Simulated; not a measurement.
**Si2Ni: relaxation**

Aim: relax the structure. Runs: cell and atoms relaxed (PAW); cell relaxed at 20 GPa (PAW).

Method: DFT LDA, frozen-core PAW, scalar-relativistic unless said.

5 further runs of the same task are left out: 5 set aside as unsound or not needed.

### 1 The starting structure

It takes space group Fm-3m (No. 225, cubic). The conventional cell has a = 5.406 Å, b = 5.406 Å, c = 5.406 Å, α = 90.00°, β = 90.00°, γ = 90.00°. Around Si (site symmetry -43m) lie 4 Ni at 2.34 Å. Ni (site symmetry m-3m) is surrounded by 8 Si at 2.34 Å.

Coordinates:

```xyz
3
Lattice="0.0000 2.7030 2.7030 2.7030 0.0000 2.7030 2.7030 2.7030 0.0000" Properties=species:S:1:pos:R:3 pbc="T T T"
Si    1.3515    1.3515    1.3515
Si    4.0545    4.0545    4.0545
Ni    0.0000    0.0000    0.0000
```

Cartesian axes are those of the input's lattice vectors. The structure goes back to a database entry.

### 2 Cell and atoms relaxed, PAW

Input file input.yaml:

```yaml
crystal:
  lattice:
    - [0.0, 2.703, 2.703]
    - [2.703, 0.0, 2.703]
    - [2.703, 2.703, 0.0]
  atoms:
    - { symbol: Si, position: [0.25, 0.25, 0.25] }
    - { symbol: Si, position: [0.75, 0.75, 0.75] }
    - { symbol: Ni, position: [0.0, 0.0, 0.0] }
kpoints:
  mp_grid: { grid: [10, 10, 10] }
scf:
  occupations: { method: fermi_dirac, width: 0.1 }
hamiltonian:
  xc: lda
  pseudopotentials: { kind: paw }
relax:
  f_tol: 0.002
  max_steps: 80
  cell: {}
output:
  forces: true
  stress: true
```

Started as:

```console
> dft run input.yaml --threads 1 --pin off --max-ram 3072MiB --backend cpu --events-out ev --progress --plain --runs-dir out
```

The log of the run:

```text
Engine: dft
Pseudopotentials: kind: paw
Pseudopotential: Si, paw, valence charge 4, recommended cutoff 420 eV (normal), Si.paw
Pseudopotential: Ni, paw, valence charge 18, recommended cutoff 420 eV (normal), Ni.paw
Functional definition: SPW92
  exchange = slater_x
  correlation = pw_c
Crystal: 3 atoms, lattice volume = 39.497 Å³
Basis set: ecut = 420 eV, 749 PW (Γ)
Bands: 17, of which v1, the nominal top of the filled ones, is band 13 counted from 1 (12 counted from 0)
Symmetry: 48 space group operations
Space group: Fm-3m (ITA 225), of the structure as read, at distance tolerance 3.4e-5 Å
k-points: 47 of 1000
Non-local potential: Si, projectors of the file, l = 0: 2, l = 1: 2, l = 2: 2
Non-local potential: Ni, projectors of the file, l = 0: 3, l = 1: 2, l = 2: 3, l = 3: 1
PAW form: soft (Blöchl's): semilocal exchange-correlation on the pseudo side does not see the compensation charge
PAW frozen core: Si, regenerated for the run's functional, and the local potential with it (the file was generated under x = pbe(κ = 0.804, μ = 0.2195149727645171), c = pbe(β = 0.06672455060314922))
PAW frozen core: Ni, regenerated for the run's functional, and the local potential with it (the file was generated under x = pbe(κ = 0.804, μ = 0.2195149727645171), c = pbe(β = 0.06672455060314922))
PAW one-centre angular grid: Si, 110 points (default); XC on 64 Gauss nodes
PAW one-centre angular grid: Ni, 590 points (default); XC on 64 Gauss nodes
Initial density: superposition of atomic densities (neutral atoms: chi_scale 0, normalization atom), corrected by the library's trained network
Initial wavefunctions: pseudopotential atomic-orbital guess
Functional: x = slater, c = lda
SCF iter   1: F=—  HF=-6992.086027 eV  |F-HF|=—  |Δ(HF+E_count)|=         —  Δρ=1.74e-2  dr2=6.20e-2  ethr=1.77e-3  ⟨swp⟩=5.1  Hψ=4080  notcnv=0
preconditioner: auto → Kerker (q_TF=auto, 2.545 Å⁻¹)  [metal: Δε(μ)=0.070 eV  Ē_g=8.218 eV  σ=0.100 eV  W_gap=0.17  n_scr=14 (ndim 8)  ℏωp=25.1 eV  f_vac=0.000  D(μ)=0.86/eV (n_scr^D=0)]
SCF iter   2: F=—  HF=-6992.077689 eV  |F-HF|=—  |Δ(HF+E_count)|=   8.34e-3  Δρ=4.01e-3  dr2=3.83e-3  ethr=2.38e-4  ⟨swp⟩=2.8  Hψ=1529  notcnv=0
SCF iter   3: F=—  HF=-6992.076905 eV  |F-HF|=—  |Δ(HF+E_count)|=   7.84e-4  Δρ=1.52e-3  dr2=8.29e-4  ethr=1.47e-5  ⟨swp⟩=1.0  Hψ=799  notcnv=0
SCF iter   4: F=—  HF=-6992.076562 eV  |F-HF|=—  |Δ(HF+E_count)|=   3.43e-4  Δρ=3.75e-4  dr2=8.09e-5  ethr=3.19e-6  ⟨swp⟩=2.5  Hψ=1151  notcnv=0
SCF iter   5: F=—  HF=-6992.076530 eV  |F-HF|=—  |Δ(HF+E_count)|=   3.25e-5  Δρ=6.79e-5  dr2=2.03e-6  ethr=3.11e-7  ⟨swp⟩=2.5  Hψ=1150  notcnv=0
SCF iter   6: F=—  HF=-6992.076530 eV  |F-HF|=—  |Δ(HF+E_count)|=   6.10e-7  Δρ=5.02e-5  dr2=8.36e-7  ethr=7.82e-9  ⟨swp⟩=2.0  Hψ=1400  notcnv=0
SCF iter   7: F=-6992.076530 eV  HF=-6992.076530 eV  |F-HF|=1.41e-8  |Δ(HF+E_count)|=   1.13e-8  Δρ=1.26e-5  dr2=4.36e-8  ethr=3.85e-10  ⟨swp⟩=3.1  Hψ=3345  notcnv=0
SCF 1 converged in 7 iterations: F = -6992.076530 eV  dr2 = 4.36e-8
relax step   1: F+E_penalty+E_count = -6992.07653038 eV  Δ(F+E_penalty+E_count) = +0.000e0 eV  max|allowed force component| = 2.159e-17 eV/Å  Δτ_max = 0.0000 Å  P = -4.813 GPa  Ω = 39.497 Å³  (7 SCF iters, dr2 threshold 1.00e-7 eV, accepted)
Crystal: 3 atoms, lattice volume = 38.833 Å³
Initial density: handed on by an earlier stage of this run
Initial wavefunctions: those handed on with the density
iter 1 solved again at ethr=7.75e-6 eV; its pass at ethr=3.10e-3 eV (dr2=2.01e-3 eV) is discarded
SCF iter   1: F=—  HF=-6992.091974 eV  |F-HF|=—  |Δ(HF+E_count)|=         —  Δρ=2.73e-3  dr2=1.81e-3  ethr=7.75e-6  ⟨swp⟩=1.1  Hψ=4631  notcnv=0
preconditioner: auto → Kerker (q_TF=auto, 2.552 Å⁻¹)  [metal: Δε(μ)=0.019 eV  Ē_g=8.360 eV  σ=0.100 eV  W_gap=0.05  n_scr=14 (ndim 8)  ℏωp=25.3 eV  f_vac=0.000  D(μ)=0.86/eV (n_scr^D=0)]
SCF iter   2: F=—  HF=-6992.091657 eV  |F-HF|=—  |Δ(HF+E_count)|=   3.17e-4  Δρ=8.46e-4  dr2=3.09e-4  ethr=6.98e-6  ⟨swp⟩=1.3  Hψ=856  notcnv=0
SCF iter   3: F=—  HF=-6992.091561 eV  |F-HF|=—  |Δ(HF+E_count)|=   9.53e-5  Δρ=4.07e-4  dr2=9.17e-5  ethr=1.19e-6  ⟨swp⟩=1.0  Hψ=799  notcnv=0
SCF iter   4: F=—  HF=-6992.091537 eV  |F-HF|=—  |Δ(HF+E_count)|=   2.43e-5  Δρ=2.60e-4  dr2=2.64e-5  ethr=3.53e-7  ⟨swp⟩=2.7  Hψ=1244  notcnv=0
SCF iter   5: F=—  HF=-6992.091534 eV  |F-HF|=—  |Δ(HF+E_count)|=   3.02e-6  Δρ=4.65e-5  dr2=6.42e-7  ethr=1.01e-7  ⟨swp⟩=2.0  Hψ=1052  notcnv=0
SCF iter   6: F=-6992.091534 eV  HF=-6992.091534 eV  |F-HF|=2.24e-8  |Δ(HF+E_count)|=   3.68e-8  Δρ=1.02e-5  dr2=4.99e-8  ethr=1.15e-9  ⟨swp⟩=4.0  Hψ=2826  notcnv=0
SCF 2 converged in 6 iterations: F = -6992.091534 eV  dr2 = 4.99e-8
relax step   2: F+E_penalty+E_count = -6992.09153414 eV  Δ(F+E_penalty+E_count) = -1.500e-2 eV  max|allowed force component| = 1.018e-16 eV/Å  Δτ_max = 0.0000 Å  P = -2.221 GPa  Ω = 38.833 Å³  energy of the carried Pulay correction = +3.316e-4 eV  (6 SCF iters, dr2 threshold 3.00e-7 eV, accepted)
Crystal: 3 atoms, lattice volume = 38.281 Å³
Basis set: ecut = 420 eV, 725 PW (Γ)
iter 1 solved again at ethr=5.62e-6 eV; its pass at ethr=3.10e-3 eV (dr2=1.46e-3 eV) is discarded
SCF iter   1: F=—  HF=-6992.095787 eV  |F-HF|=—  |Δ(HF+E_count)|=         —  Δρ=2.35e-3  dr2=1.33e-3  ethr=5.62e-6  ⟨swp⟩=1.2  Hψ=4620  notcnv=0
preconditioner: auto → Kerker (q_TF=auto, 2.558 Å⁻¹)  [metal: Δε(μ)=0.166 eV  Ē_g=8.459 eV  σ=0.100 eV  W_gap=0.35  n_scr=14 (ndim 8)  ℏωp=25.5 eV  f_vac=0.000  D(μ)=0.86/eV (n_scr^D=0)]
SCF iter   2: F=—  HF=-6992.095555 eV  |F-HF|=—  |Δ(HF+E_count)|=   2.32e-4  Δρ=7.23e-4  dr2=2.20e-4  ethr=5.11e-6  ⟨swp⟩=1.3  Hψ=850  notcnv=0
SCF iter   3: F=—  HF=-6992.095486 eV  |F-HF|=—  |Δ(HF+E_count)|=   6.83e-5  Δρ=3.49e-4  dr2=6.57e-5  ethr=8.45e-7  ⟨swp⟩=1.0  Hψ=799  notcnv=0
SCF iter   4: F=—  HF=-6992.095470 eV  |F-HF|=—  |Δ(HF+E_count)|=   1.65e-5  Δρ=2.25e-4  dr2=1.93e-5  ethr=2.53e-7  ⟨swp⟩=2.6  Hψ=1243  notcnv=0
SCF iter   5: F=—  HF=-6992.095468 eV  |F-HF|=—  |Δ(HF+E_count)|=   2.26e-6  Δρ=4.01e-5  dr2=4.58e-7  ethr=7.43e-8  ⟨swp⟩=2.0  Hψ=1055  notcnv=0
SCF iter   6: F=-6992.095468 eV  HF=-6992.095468 eV  |F-HF|=1.45e-8  |Δ(HF+E_count)|=   2.86e-8  Δρ=8.64e-6  dr2=3.49e-8  ethr=1.15e-9  ⟨swp⟩=4.0  Hψ=2801  notcnv=0
SCF 3 converged in 6 iterations: F = -6992.095468 eV  dr2 = 3.49e-8
relax step   3: F+E_penalty+E_count = -6992.09546766 eV  Δ(F+E_penalty+E_count) = -3.934e-3 eV  max|allowed force component| = 2.544e-17 eV/Å  Δτ_max = 0.0000 Å  P = +0.130 GPa  Ω = 38.281 Å³  energy of the carried Pulay correction = +6.114e-4 eV  (6 SCF iters, dr2 threshold 3.00e-7 eV, accepted)
Crystal: 3 atoms, lattice volume = 38.310 Å³
iter 1 solved again at ethr=1.62e-8 eV; its pass at ethr=3.10e-3 eV (dr2=4.20e-6 eV) is discarded
SCF iter   1: F=—  HF=-6992.095466 eV  |F-HF|=—  |Δ(HF+E_count)|=         —  Δρ=1.26e-4  dr2=3.67e-6  ethr=1.62e-8  ⟨swp⟩=2.0  Hψ=4483  notcnv=0
preconditioner: auto → Kerker (q_TF=auto, 2.558 Å⁻¹)  [metal: Δε(μ)=0.168 eV  Ē_g=8.453 eV  σ=0.100 eV  W_gap=0.35  n_scr=14 (ndim 8)  ℏωp=25.5 eV  f_vac=0.000  D(μ)=0.86/eV (n_scr^D=0)]
SCF iter   2: F=—  HF=-6992.095465 eV  |F-HF|=—  |Δ(HF+E_count)|=   6.64e-7  Δρ=4.14e-5  dr2=6.04e-7  ethr=1.41e-8  ⟨swp⟩=1.1  Hψ=819  notcnv=0
SCF iter   3: F=—  HF=-6992.095465 eV  |F-HF|=—  |Δ(HF+E_count)|=   2.11e-7  Δρ=1.67e-5  dr2=1.34e-7  ethr=2.32e-9  ⟨swp⟩=1.0  Hψ=799  notcnv=0
SCF iter   4: F=—  HF=-6992.095465 eV  |F-HF|=—  |Δ(HF+E_count)|=   3.45e-8  Δρ=1.09e-5  dr2=4.57e-8  ethr=5.16e-10  ⟨swp⟩=2.8  Hψ=1277  notcnv=0
iter 5 did not close the SCF: its close was put off for the readings that it lacked (scf_convergence_deferred on its scf_iter line)
SCF iter   5: F=-6992.095465 eV  HF=-6992.095465 eV  |F-HF|=1.88e-10  |Δ(HF+E_count)|=   5.86e-9  Δρ=2.27e-6  dr2=1.41e-9  ethr=1.76e-10  ⟨swp⟩=1.7  Hψ=947  notcnv=0
SCF iter   6: F=-6992.095465 eV  HF=-6992.095465 eV  |F-HF|=2.36e-11  |Δ(HF+E_count)|=  1.10e-10  Δρ=4.83e-7  dr2=1.12e-10  ethr=5.43e-12  ⟨swp⟩=2.0  Hψ=2371  notcnv=0
SCF 4 converged in 6 iterations: F = -6992.095465 eV  dr2 = 1.12e-10
relax step   4: F+E_penalty+E_count = -6992.09546465 eV  Δ(F+E_penalty+E_count) = +3.008e-6 eV  max|allowed force component| = 3.238e-17 eV/Å  Δτ_max = 0.0000 Å  P = +0.001 GPa  Ω = 38.310 Å³  energy of the carried Pulay correction = +5.965e-4 eV  (6 SCF iters, dr2 threshold 4.20e-8 eV, accepted)
Initial wavefunctions: pseudopotential atomic-orbital guess (no wavefunctions were taken with the density)
iter 1 solved again at ethr=4.99e-7 eV; its pass at ethr=3.10e-3 eV (dr2=1.30e-4 eV) is discarded
SCF iter   1: F=—  HF=-6992.094934 eV  |F-HF|=—  |Δ(HF+E_count)|=         —  Δρ=5.12e-5  dr2=2.34e-7  ethr=4.99e-7  ⟨swp⟩=3.0  Hψ=6084  notcnv=0
SCF iter   2: F=—  HF=-6992.094936 eV  |F-HF|=—  |Δ(HF+E_count)|=   2.06e-6  Δρ=4.23e-5  dr2=2.69e-7  ethr=8.99e-10  ⟨swp⟩=2.1  Hψ=1375  notcnv=0
SCF iter   3: F=—  HF=-6992.094936 eV  |F-HF|=—  |Δ(HF+E_count)|=   2.00e-8  Δρ=1.35e-5  dr2=3.41e-8  ethr=8.99e-10  ⟨swp⟩=1.5  Hψ=879  notcnv=0
SCF iter   4: F=—  HF=-6992.094936 eV  |F-HF|=—  |Δ(HF+E_count)|=   3.78e-9  Δρ=7.85e-7  dr2=6.03e-11  ethr=1.31e-10  ⟨swp⟩=2.2  Hψ=1144  notcnv=0
SCF iter   5: F=—  HF=-6992.094936 eV  |F-HF|=—  |Δ(HF+E_count)|=   1.34e-9  Δρ=4.51e-7  dr2=5.60e-11  ethr=1.00e-12  ⟨swp⟩=2.0  Hψ=1417  notcnv=0
SCF iter   6: F=-6992.094936 eV  HF=-6992.094936 eV  |F-HF|=1.82e-12  |Δ(HF+E_count)|=  4.55e-12  Δρ=9.92e-8  dr2=3.49e-12  ethr=1.00e-12  ⟨swp⟩=4.0  Hψ=3624  notcnv=0
SCF 5 converged in 6 iterations: F = -6992.094936 eV  dr2 = 3.49e-12
relax step   5: F+E_penalty+E_count = -6992.09493569 eV  Δ(F+E_penalty+E_count) = +5.290e-4 eV  max|allowed force component| = 6.476e-17 eV/Å  Δτ_max = 0.0000 Å  P = -0.013 GPa  Ω = 38.310 Å³  stress off target by 1.32e-2 GPa  SCF on the basis re-selected at this cell (its energy is not comparable with the rows above)  (6 SCF iters)
basis re-selected at this cell: Δ(F+E_penalty+E_count) = +5.290e-4 eV, ΔP = -0.014 GPa vs the last step (what re-selecting the basis moved, of the pressure what is left beyond the Pulay correction that the steps carried, after the strain that the cell walked since its last selection, with what the two solves' SCF thresholds leave and, on support functions, any second-order correction that the steps lacked; it is no measure of the basis error at this ecutwfc). This SCF's stress stands 1.32e-2 GPa from its target on what of the cell is left free (relax.cell.stress_tol is 5.00e-2 GPa) and its largest allowed force component is 6.48e-17 eV/Å (relax.f_tol is 2.00e-3 eV/Å): within both
SCF converged after 6 iterations
Free energy (F): -6992.094936 eV
Harris-Foulkes:  -6992.094936 eV  (|F-HF|=1.82e-12)
Internal energy: -6992.066799 eV  (E = F + TS)
E sigma→0 (E₀):  -6992.080867 eV
Entropy (-TS):   -0.028137 eV (-9.379 meV/atom)
Fermi energy:    13.554280 eV
--- Per-component energies (eV) ---
  E_band       = -337.358278
  E_kinetic    = 373.931578
  E_local      = -4872.944998  (includes V_loc(G=0)·N_el)
  E_nonlocal   = 685.127353
  E_hartree    = 2106.105440
  E_xc         = -199.600849
  E_vxc        = -210.932497  (∫ρ·V_xc dr)
  E_paw        = -2531.596188  (= ΣΔE_a)
  E_vpaw       = -524.751251  (= ΣTr[D̂ρ^β])
  E_aug_tail   = 0.000493  (compensation charges beyond the density's cutoff)
  E_ewald      = -2553.692408
  E_core_change = 0.602782  (= ΣΔE_core)
  E_smearing   = -0.028137  (= −TS)
  E_closure    = -0.000000  (closes the sum)
  Σ components = -6992.094936   (vs F -6992.094936, Δ=0.00e0)
--- Forces (eV/Å), atoms counted from 1 ---
  atom   1  Si    -0.00000000    -0.00000000    -0.00000000
  atom   2  Si     0.00000000    -0.00000000     0.00000000
  atom   3  Ni     0.00000000    -0.00000000    -0.00000000
  max |Σ_I F_I| component: 5.55e-17 eV/Å
--- Stress (GPa, compression-positive) ---
       -0.013182       0.000000       0.000000
       -0.000000      -0.013182      -0.000000
        0.000000      -0.000000      -0.013182
  P = ⅓ Tr σ = -0.0132 GPa (-0.132 kbar)
--- Relaxed structure (4 steps of the walk, 4 accepted, 1 SCFs on fresh bases) ---
  F+E_penalty+E_count = -6992.09493569 eV   max|allowed force component| = 6.476e-17 eV/Å   (the final SCF, on the basis selected at the relaxed cell)
  cell:  # Å, volume = 38.3103 Å³
    - [-2.372532603094492e-34, 2.6756454420766222, 2.6756454420766222]
    - [2.6756454420766222, -9.07613143082044e-35, 2.6756454420766222]
    - [2.6756454420766222, 2.6756454420766222, -1.146458707401508e-34]
  atoms:
    - { symbol: Si, position: [0.25, 0.25, 0.25] }
    - { symbol: Si, position: [0.7500000000000001, 0.7500000000000001, 0.7500000000000001] }
    - { symbol: Ni, position: [-9.6548351728162e-35, 1.5493505514352708e-34, 3.4326928385092826e-35] }
```

Run time: 2.6 s. Hardware: 1 thread of AMD EPYC 9R45 (Zen 5), shared host; peak memory 0.38 GiB.

Step by step:

| step | energy from step 1 (eV/cell) | largest force component (eV/Å) | pressure (GPa) | volume (Å³) |
| --- | --- | --- | --- | --- |
| 1 | 0.0000 | 0.0000 | -4.81 | 39.50 |
| 2 | -0.0150 | 0.0000 | -2.22 | 38.83 |
| 3 | -0.0189 | 0.0000 | 0.13 | 38.28 |
| 4 | -0.0189 | 0.0000 | 0.00 | 38.31 |
| 5 | -0.0184 | 0.0000 | -0.01 | 38.31 |

Step 1 is the start. Step 5 repeats the geometry before on a plane-wave basis chosen anew for that cell, so the energy can jump there without any move; the table keeps such jumps.

| input's cell | before | after | change |
| --- | --- | --- | --- |
| a (Å) | 3.823 | 3.784 | -1.0 % |
| b (Å) | 3.823 | 3.784 | -1.0 % |
| c (Å) | 3.823 | 3.784 | -1.0 % |
| volume (Å³/atom) | 13.17 | 12.77 | -3.0 % |

(Continued in part 2 of 2.)
